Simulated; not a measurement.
**LiAg: response to strain**

Aim: deform LiAg (equal xx and yy strain of -1 %) and compute stress, forces and field gradients with LAPW, PAW and all-electron datasets made for the crystal.

Program: an electronic-structure code. Level of theory: DFT LDA, scalar-relativistic. These are calculated values, not measurements.

## Step 1: Starting point

It takes space group Pm-3m (No. 221, cubic). Conventional cell: a = 3.168 Å, b = 3.168 Å, c = 3.168 Å, α = 90.00°, β = 90.00°, γ = 90.00°. Li (site symmetry m-3m) has 8 Ag at 2.74 Å as nearest neighbours. Around Ag (site symmetry m-3m) lie 8 Li at 2.74 Å.

As a file:

```xyz
2
Lattice="3.1680 0.0000 0.0000 0.0000 3.1680 0.0000 0.0000 0.0000 3.1680" Properties=species:S:1:pos:R:3 pbc="T T T"
Li    0.0000    0.0000    0.0000
Ag    1.5840    1.5840    1.5840
```

Atoms are numbered in the order of the input: Li1, Ag2.

## Step 2: After the deformation

Space group Pm-3m before, P4/mmm after.

## Step 3: All-electron LAPW

The input, input.yaml:

```yaml
crystal:
  lattice:
    - [3.13632, 0.0, 0.0]
    - [0.0, 3.13632, 0.0]
    - [0.0, 0.0, 3.168]
  atoms:
    - { symbol: Li, position: [0.0, 0.0, 0.0] }
    - { symbol: Ag, position: [0.5, 0.5, 0.5] }
kpoints:
  mp_grid: { grid: [13, 13, 13] }
  band_path:
    path:
      - [0.0, 0.0, 0.0]
      - [0.0, 0.5, 0.0]
      - [0.5, 0.5, 0.0]
      - [0.0, 0.0, 0.0]
      - [0.0, 0.0, 0.5]
      - [0.0, 0.5, 0.5]
      - [0.5, 0.5, 0.5]
      - [0.0, 0.0, 0.5]
      - [0.0, 0.5, 0.0]
    npoints: 5
scf:
  occupations: { method: fermi_dirac, width: 0.05 }
hamiltonian:
  xc: lda
  pseudopotentials: { kind: all_electron, lapw: { basis_error: 0.0005 } }
output:
  forces: true
  stress: true
  eigenvalues: true
```

Started as:

```bash
$ dft run input.yaml --threads 1 --pin off --max-ram 3072MiB --backend cpu --events-out ev --progress --plain --runs-dir out
```

What it wrote (excerpt; [...] marks lines left out):

```text
LAPW: plane waves up to 7.489 Å⁻¹, error target 5.0e-4 eV per atom; small_component_spin mean_spin; Li in spheres of 1.157 Å, 3 of its electrons in bands, Dirac shells []; Ag in spheres of 1.568 Å, 19 of its electrons in bands, Dirac shells []
[...]
Pseudopotentials: kind: all_electron
Pseudopotential: Li, LAPW, valence charge 3, Koelling and Harmon's equation, gaussian nucleus
Pseudopotential: Ag, LAPW, valence charge 19, Koelling and Harmon's equation, gaussian nucleus
Functional definition: SPW92
[...]
Crystal: 2 atoms, lattice volume = 31.162 Å³
Basis set: ecut = 213.68123466143032 eV, 235 PW (Γ), exchange–correlation at level 2
Bands: 15, of which v1, the nominal top of the filled ones, is band 11 counted from 1 (10 counted from 0)
Symmetry: 16 space group operations
Space group: P4/mmm (ITA 123), of the structure as read, at distance tolerance 3.1e-5 Å
k-points: 196 of 2197
[...]
SCF iter   1: F=—  HF=-144726.728720 eV  |F-HF|=—  |Δ(HF+E_count)|=         —  Δρ=2.03e-2  dr2=1.73e-1  ethr=7.82e-4  ⟨swp⟩=2.7  Hψ=20109  notcnv=0
[...]
SCF iter   8: F=-144726.084588 eV  HF=-144726.084588 eV  |F-HF|=1.02e-9  |Δ(HF+E_count)|=   5.52e-8  Δρ=5.61e-7  dr2=1.47e-10  ethr=1.31e-10  ⟨swp⟩=2.2  Hψ=8123  notcnv=0
[...]
NSCF: frozen V_eff on 41 k-points
SCF converged after 8 iterations
Free energy (F): -144726.084588 eV
[...]
E sigma→0 (E₀):  -144726.082247 eV
Entropy (-TS):   -0.004682 eV (-2.341 meV/atom)
Fermi energy:    10.887353 eV
[...]
--- Forces (eV/Å), atoms counted from 1 ---
  atom   1  Li     0.00000000     0.00000000     0.00000000
  atom   2  Ag    -0.00000000    -0.00000000    -0.00000000
[...]
--- Stress (GPa, compression-positive) ---
       -4.435551      -0.000000      -0.000000
       -0.000000      -4.435551      -0.000000
       -0.000000      -0.000000      -4.532172
  P = ⅓ Tr σ = -4.4678 GPa (-44.678 kbar)
--- Band table (eV; the first three rows and the last of 196) ---
  k-point 0: bands = ["-81.0205", "-44.5502", "-44.5463", "-44.5463", "-33.8484", "4.7016", "5.5261", "5.5442", "6.9889", "6.9889", "7.0117", "17.5161", "17.7976", "17.7976", "22.6225"]
[...]
```

Run time: 24 s. Hardware: 1 thread of Arm Neoverse V2, shared host; peak memory 0.49 GiB.

Result: pressure -4.47 GPa; no gap.

## Step 4: Frozen-core PAW

The input, input.yaml:

```yaml
crystal:
  lattice:
    - [3.13632, 0.0, 0.0]
    - [0.0, 3.13632, 0.0]
    - [0.0, 0.0, 3.168]
  atoms:
    - { symbol: Li, position: [0.0, 0.0, 0.0] }
    - { symbol: Ag, position: [0.5, 0.5, 0.5] }
kpoints:
  mp_grid: { grid: [13, 13, 13] }
scf:
  occupations: { method: fermi_dirac, width: 0.05 }
hamiltonian:
  xc: lda
  pseudopotentials: { kind: paw }
output:
  forces: true
  stress: true
  eigenvalues: true
  efg: { contact_densities: true }
```

Started as:

```bash
$ dft run input.yaml --threads 1 --pin off --max-ram 3072MiB --backend cpu --events-out ev --progress --plain --runs-dir out
```

What it wrote (excerpt; [...] marks lines left out):

```text
Ag: output.efg is read without spin–orbit coupling, which moves field gradients at and beside such atoms by some per cent and up to a factor of two; PAW files take it under magnetization.noncollinear and magnetization.spin_orbit
[...]
Pseudopotentials: kind: paw
Pseudopotential: Li, paw, valence charge 3, recommended cutoff 420 eV (normal)
Pseudopotential: Ag, paw, valence charge 19, recommended cutoff 420 eV (normal)
[... 1 set-up line as earlier in the session ...]
[...]
Crystal: 2 atoms, lattice volume = 31.162 Å³
Basis set: ecut = 420 eV, 619 PW (Γ)
Bands: 15, of which v1, the nominal top of the filled ones, is band 11 counted from 1 (10 counted from 0)
[... 2 set-up lines as earlier in the session ...]
k-points: 196 of 2197
[...]
--- Forces (eV/Å), atoms counted from 1 ---
  atom   1  Li    -0.00000000     0.00000000     0.00000000
  atom   2  Ag     0.00000000    -0.00000000    -0.00000000
[...]
--- Stress (GPa, compression-positive) ---
       -4.440654      -0.000000      -0.000000
       -0.000000      -4.440654      -0.000000
       -0.000000      -0.000000      -4.537805
  P = ⅓ Tr σ = -4.4730 GPa (-44.730 kbar)
--- PAW observables at the nuclei: V_zz in 10²¹ V/m², potentials from the cell's mean, atoms counted from 1 ---
  atom   1  Li V_zz =    -0.003093   η = 0.0000   by run symmetry: allowed
            electrostatic potential = -171.050162 V   contact ρ = 91.560900 e/Å³
  atom   2  Ag V_zz =    +0.413376   η = 0.0000   by run symmetry: allowed
            electrostatic potential = -7475.152229 V   contact ρ = 944584.266369 e/Å³
--- Band table (eV; the first three rows and the last of 196) ---
  k-point 0: bands = ["-81.7655", "-45.2887", "-45.2847", "-45.2847", "-34.5382", "3.9833", "4.8106", "4.8286", "6.2715", "6.2715", "6.2943", "16.7996", "17.0811", "17.0811", "21.8974"]
[...]
```

Run time: 5.1 s. Hardware: 1 thread of Arm Neoverse V2, shared host; peak memory 0.38 GiB.

Result: pressure -4.47 GPa; no gap; Vzz Li1 0 (by symmetry or below 0.004), Ag2 0.41 (η = 0.00) (10²¹ V/m²).

## Step 5: Datasets made for this crystal

input.yaml: that of step 4 with these lines changed.

```diff
@@ -14,3 +14,3 @@
   xc: lda
-  pseudopotentials: { kind: paw }
+  pseudopotentials: { kind: all_electron, datasets: crystal }
 output:
```

Started as:

```bash
$ dft run input.yaml --threads 1 --pin off --max-ram 3072MiB --backend cpu --events-out ev --progress --plain --runs-dir out
```

What it wrote (excerpt; [...] marks lines left out):

```text
[...]
Ag: output.efg is read without spin–orbit coupling, which moves field gradients at and beside such atoms by some per cent and up to a factor of two; PAW files take it under magnetization.noncollinear and magnetization.spin_orbit
[...]
[... 1 set-up line as earlier in the session ...]
Pseudopotential: Li, paw, valence charge 1, recommended cutoff 260 eV (normal), Koelling and Harmon's equation, gaussian nucleus
Pseudopotential: Ag, paw, valence charge 19, recommended cutoff 260 eV (normal), Koelling and Harmon's equation, gaussian nucleus
[... 1 set-up line as earlier in the session ...]
[...]
Crystal: 2 atoms, lattice volume = 31.162 Å³
Basis set: ecut = 260 eV, 305 PW (Γ)
Bands: 10, of which v1, the nominal top of the filled ones, is band 6 counted from 1 (5 counted from 0)
[... 2 set-up lines as earlier in the session ...]
[...]
--- Forces (eV/Å), atoms counted from 1 ---
  atom   1  Li    -0.00000000     0.00000000     0.00000000
  atom   2  Ag     0.00000000    -0.00000000    -0.00000000
[...]
--- Stress (GPa, compression-positive) ---
       -4.437302      -0.000000      -0.000000
       -0.000000      -4.437302      -0.000000
       -0.000000      -0.000000      -4.534087
  P = ⅓ Tr σ = -4.4696 GPa (-44.696 kbar)
  It holds what live shells' own plane waves past their cutoff add
--- PAW observables at the nuclei: V_zz in 10²¹ V/m², potentials from the cell's mean, atoms counted from 1 ---
  atom   1  Li V_zz =    -0.003102   η = 0.0000   by run symmetry: allowed
            electrostatic potential = -170.703763 V   contact ρ = 91.567226 e/Å³
  atom   2  Ag V_zz =    +0.417309   η = 0.0000   by run symmetry: allowed
            electrostatic potential = -7471.068935 V   contact ρ = 944565.221584 e/Å³
--- Band table (eV; the first three rows and the last of 196) ---
  k-point 0: bands = ["4.7016", "5.5263", "5.5443", "6.9890", "6.9890", "7.0118", "17.5162", "17.7976"]
[...]
```

It took 11 s on 1 thread of Arm Neoverse V2, shared host; peak memory 0.51 GiB.

Result: pressure -4.47 GPa; no gap; Vzz Li1 0 (by symmetry or below 0.004), Ag2 0.42 (η = 0.00) (10²¹ V/m²).

## Step 6: Stress and forces compared

Stress (GPa, compression positive):

| method | xx | yy | zz | yz | xz | xy |
| --- | --- | --- | --- | --- | --- | --- |
| LAPW | -4.44 | -4.44 | -4.53 | 0.00 | 0.00 | 0.00 |
| PAW | -4.44 | -4.44 | -4.54 | 0.00 | 0.00 | 0.00 |
| crystal datasets | -4.44 | -4.44 | -4.53 | 0.00 | 0.00 | 0.00 |

| method | pressure (GPa) | Vzz Ag2 (10²¹ V/m²) | SCF cycles, all passes |
| --- | --- | --- | --- |
| LAPW | -4.47 | – | 8 |
| PAW | -4.47 | 0.41 | 6 |
| crystal datasets | -4.47 | 0.42 | 8 |

## Step 7: Results

| quantity | value |
| --- | --- |
| pressure | LAPW -4.47, PAW -4.47, crystal datasets -4.47 GPa |
| largest shear or deviatoric stress (LAPW) | 0.06 GPa |

What this shows: The largest part of the stress beyond the pressure is 0.06 GPa in size, in the zz component; the atoms are carried along and not relaxed. No run of the undeformed cell stands beside it, so the pressure holds what the given cell had before the change. PAW: stress within 0.01 GPa of LAPW. Crystal datasets: stress within 0.01 GPa of LAPW.
